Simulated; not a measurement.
# CH4FGaOS: a spread of methods and bases

Aim: run CH4FGaOS under a spread of inputs, and see what each costs and gives.

Computed with an electronic-structure code, Gaussian basis. Level: the settings change from run to run.

## 1. The geometry

An earlier PBE0-D4 in a triple-zeta def2 set relaxation fixed the geometry.

SMILES `C[S][Ga]([OH])[F]`, 9 atoms, charge 0, spin multiplicity 1.

Atoms are counted from 1 here; the program's logs count them from 0.

Bond lengths: C1–S2 1.824 Å, C1–H6 1.088 Å, C1–H7 1.090 Å, C1–H8 1.088 Å, S2–Ga3 2.163 Å, Ga3–O4 1.775 Å, Ga3–F5 1.751 Å, O4–H9 0.961 Å. Angles: S2–C1–H6 111.4°, S2–C1–H7 105.8°, S2–C1–H8 111.4°, H6–C1–H7 109.2°, H6–C1–H8 109.9°, H7–C1–H8 109.2°, C1–S2–Ga3 99.6°, S2–Ga3–O4 122.2°, S2–Ga3–F5 121.6°, O4–Ga3–F5 116.1°, Ga3–O4–H9 112.8°.

## 2. wPBEh/cc-pVTZ-DK

This run has multiplicity 3, atoms shaken by 0.03 Å.

The input, in.yaml:

```yaml
crystal:
  periodic: [false, false, false]
  atoms:
    - {symbol: C, position_ang: [1.363605, 0.219847, 0.856029]}
    - {symbol: S, position_ang: [0.757744, 1.467146, -0.194813]}
    - {symbol: Ga, position_ang: [-1.011103, 0.364619, -0.863869]}
    - {symbol: O, position_ang: [-1.317221, -1.306942, -0.327750]}
    - {symbol: F, position_ang: [-2.198093, 0.930594, -2.081862]}
    - {symbol: H, position_ang: [0.735058, -0.049984, 1.699106]}
    - {symbol: H, position_ang: [2.287566, 0.684963, 1.298545]}
    - {symbol: H, position_ang: [1.695360, -0.652226, 0.370727]}
    - {symbol: H, position_ang: [-2.146784, -1.736968, -0.720870]}
basis:
  gaussian: {orbitals: cc-pVTZ-DK}
magnetization: {spin_polarized: true, initial_magnetization: 2}
hamiltonian: {xc: {name: wPBEh}}
output: {forces: true}
```

Run with:

```console
dft run in.yaml --threads 4 --pin off --events-out ev --progress --plain --max-ram 10444MiB
```

Standard output:

```text
Functional definition: wPBEh
  name "wPBEh"
  cite "Heyd, Scuseria & Ernzerhof, J. Chem. Phys. 118, 8207 (2003) doi:10.1063/1.1564060"
  cite "Krukau, Vydrov, Izmaylov & Scuseria, J. Chem. Phys. 125, 224106 (2006) doi:10.1063/1.2404663"
  cite "Heyd & Scuseria, J. Chem. Phys. 120, 7274 (2004) doi:10.1063/1.1668634"
  cite "Ernzerhof & Perdew, J. Chem. Phys. 109, 3313 (1998) doi:10.1063/1.476928"
  cite "Perdew, Burke & Ernzerhof, Phys. Rev. Lett. 77, 3865 (1996) doi:10.1103/PhysRevLett.77.3865"
  parent pbe
  parameter a = 0.25
  parameter omega = 0.11/bohr
  exchange = wpbe_x - a*pbe_x_sr(omega) + a*exact_x_sr(omega)
  correlation = pbe_c
1427 factors; their error is unknown
105 factors; integrals over basis functions are off by at most 3.6e-7 eV
mean field evaluation 1: about -69603.3664 eV, gradient 6.0e1 eV
mean field evaluation 2: about -69486.8330 eV, gradient 1.5e2 eV
mean field evaluation 4: about -69610.6286 eV, gradient 3.4e1 eV
mean field evaluation 8: about -69616.2293 eV, gradient 1.5e0 eV
mean field evaluation 16: about -69616.4730 eV, gradient 7.4e-3 eV
mean field evaluation 32: about -69616.4647 eV, gradient 7.6e-1 eV
mean field -69616.47298289 eV, -2558.3581943810 hartree, gradient 2.0e-5 eV, S^2 2.007087; 6 other end points of the search recorded, 0 dependent functions left out
the calculation of the forces begins
reference -69616.47302936 eV, -2558.3581960887 hartree; 38, 36 occupied and 185, 187 virtual orbitals, 1427 factors
Total energy: -69616.47302936 eV, -2558.3581960887 hartree
Relativity: scalar
Atom 0 at     1.363605     0.219847     0.856029 Å, force     2.136308     1.527144     2.065469 eV/Å
Atom 1 at     0.757744     1.467146    -0.194813 Å, force     3.108356     2.599625     0.387878 eV/Å
Atom 2 at    -1.011103     0.364619    -0.863869 Å, force    -3.972541    -1.220320    -0.828209 eV/Å
Atom 3 at    -1.317221    -1.306942    -0.327750 Å, force    -1.574738    -2.126805    -0.529635 eV/Å
Atom 4 at    -2.198093     0.930594    -2.081862 Å, force     0.078994     0.129821    -0.392142 eV/Å
Atom 5 at     0.735058    -0.049984     1.699106 Å, force    -0.713153    -0.045263    -0.153988 eV/Å
Atom 6 at     2.287566     0.684963     1.298545 Å, force    -0.795756    -0.563687    -0.250170 eV/Å
Atom 7 at     1.695360    -0.652226     0.370727 Å, force    -0.022579    -1.289566    -1.034911 eV/Å
Atom 8 at    -2.146784    -1.736968    -0.720870 Å, force     1.755109     0.989050     0.735707 eV/Å
Dipole moment:     1.022126     0.051754     0.556040 e Å
```

Wall time 10 s (4 threads of Intel Xeon 6975P-C, shared host); peak memory 1 GiB.

Largest force 4.237 eV/Å, dipole 5.59 D, ⟨S²⟩ 2.007.

## 3. wPBEh/ANO-RCC-VTZP

The input, in.yaml:

```yaml
crystal:
  periodic: [false, false, false]
  atoms:
    - {symbol: C, position_ang: [1.410656, 0.221788, 0.897022]}
    - {symbol: S, position_ang: [0.676339, 1.449776, -0.234361]}
    - {symbol: Ga, position_ang: [-1.048167, 0.332879, -0.911686]}
    - {symbol: O, position_ang: [-1.391647, -1.314370, -0.345328]}
    - {symbol: F, position_ang: [-2.188507, 1.008080, -2.056797]}
    - {symbol: H, position_ang: [0.734141, -0.018259, 1.714419]}
    - {symbol: H, position_ang: [2.307750, 0.689888, 1.301073]}
    - {symbol: H, position_ang: [1.689360, -0.687332, 0.368527]}
    - {symbol: H, position_ang: [-2.189916, -1.682440, -0.732868]}
basis:
  gaussian: {orbitals: ANO-RCC-VTZP}
hamiltonian: {xc: {name: wPBEh}}
```

Launched as before.

Standard output:

```text
Functional definition: wPBEh
  name "wPBEh"
  cite "Heyd, Scuseria & Ernzerhof, J. Chem. Phys. 118, 8207 (2003) doi:10.1063/1.1564060"
  cite "Krukau, Vydrov, Izmaylov & Scuseria, J. Chem. Phys. 125, 224106 (2006) doi:10.1063/1.2404663"
  cite "Heyd & Scuseria, J. Chem. Phys. 120, 7274 (2004) doi:10.1063/1.1668634"
  cite "Ernzerhof & Perdew, J. Chem. Phys. 109, 3313 (1998) doi:10.1063/1.476928"
  cite "Perdew, Burke & Ernzerhof, Phys. Rev. Lett. 77, 3865 (1996) doi:10.1103/PhysRevLett.77.3865"
  parent pbe
  parameter a = 0.25
  parameter omega = 0.11/bohr
  exchange = wpbe_x - a*pbe_x_sr(omega) + a*exact_x_sr(omega)
  correlation = pbe_c
1776 factors; their error is unknown
114 factors; integrals over basis functions are off by at most 1.1e-6 eV
mean field evaluation 1: about -69609.6066 eV, gradient 8.4e1 eV
mean field evaluation 2: about -69567.7035 eV, gradient 1.7e2 eV
mean field evaluation 4: about -69621.3642 eV, gradient 1.3e1 eV
mean field evaluation 8: about -69621.6254 eV, gradient 1.1e-1 eV
mean field evaluation 16: about -69621.9881 eV, gradient 7.3e-4 eV
mean field -69621.98813451 eV, -2558.5608724646 hartree, gradient 3.7e-5 eV, S^2 0.000000; 0 other end points of the search recorded, 0 dependent functions left out
reference -69621.98821255 eV, -2558.5608753326 hartree; 37, 37 occupied and 186, 186 virtual orbitals, 1776 factors
Total energy: -69621.98821255 eV, -2558.5608753326 hartree
Relativity: scalar
```

It took 3.9 s on 4 threads of Intel Xeon 6975P-C, shared host; peak memory 0.69 GiB.

## 4. PBE-QIDH/cc-pVDZ

Set apart from the defaults: charge -1, multiplicity 2, the search for lower states set to full.

Changes to in.yaml since step 3:

```diff
@@ -13,3 +13,7 @@
 basis:
-  gaussian: {orbitals: ANO-RCC-VTZP}
-hamiltonian: {xc: {name: wPBEh}}
+  gaussian: {orbitals: cc-pVDZ}
+total_charge: -1
+magnetization: {spin_polarized: true, initial_magnetization: 1}
+hamiltonian: {xc: {name: PBE-QIDH}}
+scf: {lower_state_search: full}
+output: {forces: true}
```

Launched as before.

Standard output:

```text
Functional definition: PBE-QIDH
  name "PBE-QIDH"
  cite "Brémond, Sancho-García, Pérez-Jiménez & Adamo, J. Chem. Phys. 141, 031101 (2014) doi:10.1063/1.4890314"
  cite "Perdew, Burke & Ernzerhof, Phys. Rev. Lett. 77, 3865 (1996) doi:10.1103/PhysRevLett.77.3865"
  parameter a = 3^(-1/3)
  parameter c = 1/3
  exchange = (1 - a)*pbe_x + a*exact_x
  correlation = (1 - c)*pbe_c + c*(mp2_os + mp2_ss)
1079 factors; integrals over basis functions are off by at most 9.0e-4 eV
mean field evaluation 1: about -69038.4358 eV, gradient 2.2e1 eV
mean field evaluation 2: about -69038.4972 eV, gradient 2.3e1 eV
mean field evaluation 4: about -69040.6885 eV, gradient 1.9e0 eV
mean field evaluation 8: about -69040.7261 eV, gradient 1.5e-1 eV
mean field evaluation 16: about -69040.7275 eV, gradient 6.6e-3 eV
mean field evaluation 32: about -69040.7285 eV, gradient 9.2e-8 eV
mean field evaluation 64: about -69040.7274 eV, gradient 6.4e-7 eV
mean field evaluation 96: about -69040.7277 eV, gradient 6.8e-3 eV
mean field evaluation 128: about -69040.7074 eV, gradient 1.1e0 eV
mean field -69040.72845733 eV, -2537.1999733203 hartree, gradient 2.3e-7 eV, S^2 0.756274; 6 other end points of the search recorded, 0 dependent functions left out
17 core orbitals not correlated: weight in the atoms' cores, before any rotation towards them, 1.000 or more for the frozen orbitals, at most 0.000 for the correlated occupied ones
reference -69040.72847002 eV, -2537.1999737868 hartree; 21, 20 occupied and 69, 70 virtual orbitals, 1079 factors
second order -23.20214099 eV of doubles, -0.00000000 eV of singles
the calculation of the forces begins
Total energy: -69048.46251702 eV, -2537.4841947715 hartree
Atom 0 at     1.410656     0.221788     0.897022 Å, force     0.013046     0.505603    -0.055394 eV/Å
Atom 1 at     0.676339     1.449776    -0.234361 Å, force     1.687015     2.909988     2.761486 eV/Å
Atom 2 at    -1.048167     0.332879    -0.911686 Å, force     2.853587    -3.693071    -5.891059 eV/Å
Atom 3 at    -1.391647    -1.314370    -0.345328 Å, force    -1.164142    -1.160796     3.338017 eV/Å
Atom 4 at    -2.188507     1.008080    -2.056797 Å, force    -2.988091     2.166856     0.113321 eV/Å
Atom 5 at     0.734141    -0.018259     1.714419 Å, force    -0.038012    -0.146629     0.212960 eV/Å
Atom 6 at     2.307750     0.689888     1.301073 Å, force     0.205703    -0.051141     0.193857 eV/Å
Atom 7 at     1.689360    -0.687332     0.368527 Å, force    -0.106157    -0.374144    -0.279351 eV/Å
Atom 8 at    -2.189916    -1.682440    -0.732868 Å, force    -0.462949    -0.156666    -0.393839 eV/Å
Dipole moment:    -0.285220     0.255131     1.073484 e Å
```

Run time: 16 s. Hardware: 4 threads of Intel Xeon 6975P-C, shared host.

Largest force 7.516 eV/Å, ⟨S²⟩ 0.756.

## 5. r2SCAN/def2-TZVP

This run has coordinates scaled by 0.96, D3(BJ) with three-body dispersion.

The input, in.yaml:

```yaml
crystal:
  periodic: [false, false, false]
  atoms:
    - {symbol: C, position_ang: [1.354230, 0.212917, 0.861141]}
    - {symbol: S, position_ang: [0.649286, 1.391785, -0.224986]}
    - {symbol: Ga, position_ang: [-1.006240, 0.319563, -0.875219]}
    - {symbol: O, position_ang: [-1.335981, -1.261795, -0.331515]}
    - {symbol: F, position_ang: [-2.100967, 0.967757, -1.974525]}
    - {symbol: H, position_ang: [0.704775, -0.017528, 1.645842]}
    - {symbol: H, position_ang: [2.215440, 0.662292, 1.249030]}
    - {symbol: H, position_ang: [1.621786, -0.659839, 0.353786]}
    - {symbol: H, position_ang: [-2.102319, -1.615142, -0.703553]}
basis:
  gaussian: {orbitals: def2-TZVP}
hamiltonian: {xc: {name: r2SCAN}, dispersion: d3bjatm}
output: {forces: true}
```

The command is unchanged.

Standard output:

```text
Functional definition: r2SCAN
  name "r2SCAN"
  cite "Furness, Kaplan, Ning, Perdew & Sun, J. Phys. Chem. Lett. 11, 8208 (2020) doi:10.1021/acs.jpclett.0c02405"
  cite "Furness, Kaplan, Ning, Perdew & Sun, J. Phys. Chem. Lett. 11, 9248 (2020) doi:10.1021/acs.jpclett.0c03077"
  parent r2scan
  parameter k0 = 0.174
  parameter k1 = 0.065
  parameter a1 = 4.9479
  exchange = r2scan_x(k0 = k0, k1 = k1, a1 = a1)
  correlation = r2scan_c
1292 factors; their error is unknown
mean field evaluation 1: about -69066.9129 eV, gradient 9.3e1 eV
mean field evaluation 2: about -69013.0711 eV, gradient 1.8e2 eV
mean field evaluation 4: about -69080.9677 eV, gradient 1.6e1 eV
mean field evaluation 8: about -69081.3543 eV, gradient 1.6e-1 eV
mean field evaluation 16: about -69081.3249 eV, gradient 3.9e-3 eV
mean field -69081.32490938 eV, -2538.6918654158 hartree, gradient 4.1e-5 eV, S^2 0.000000; 0 other end points of the search recorded, 0 dependent functions left out
the calculation of the forces begins
reference -69081.32492117 eV, -2538.6918658491 hartree; 37, 37 occupied and 165, 165 virtual orbitals, 1292 factors
Total energy: -69081.37616325 eV, -2538.6937489608 hartree
Atom 0 at     1.354230     0.212917     0.861141 Å, force    -0.006239    -0.009552    -0.001148 eV/Å
Atom 1 at     0.649286     1.391785    -0.224986 Å, force     0.458231     2.080524    -0.701428 eV/Å
Atom 2 at    -1.006240     0.319563    -0.875219 Å, force     0.718187     0.535378     0.247694 eV/Å
Atom 3 at    -1.335981    -1.261795    -0.331515 Å, force     1.470245    -1.124038     1.601698 eV/Å
Atom 4 at    -2.100967     0.967757    -1.974525 Å, force    -1.539843     0.886447    -1.533684 eV/Å
Atom 5 at     0.704775    -0.017528     1.645842 Å, force    -0.991319    -0.437452     1.324289 eV/Å
Atom 6 at     2.215440     0.662292     1.249030 Å, force     1.416548     0.615896     0.698998 eV/Å
Atom 7 at     1.621786    -0.659839     0.353786 Å, force     0.476371    -1.464536    -0.743107 eV/Å
Atom 8 at    -2.102319    -1.615142    -0.703553 Å, force    -2.002182    -1.082666    -0.893313 eV/Å
Dipole moment:     0.178560    -0.295196     0.273427 e Å
```

It took 2 s on 4 threads of Intel Xeon 6975P-C, shared host.

Largest force 2.448 eV/Å, dipole 2.11 D.

(Continued in part 2 of 2.)
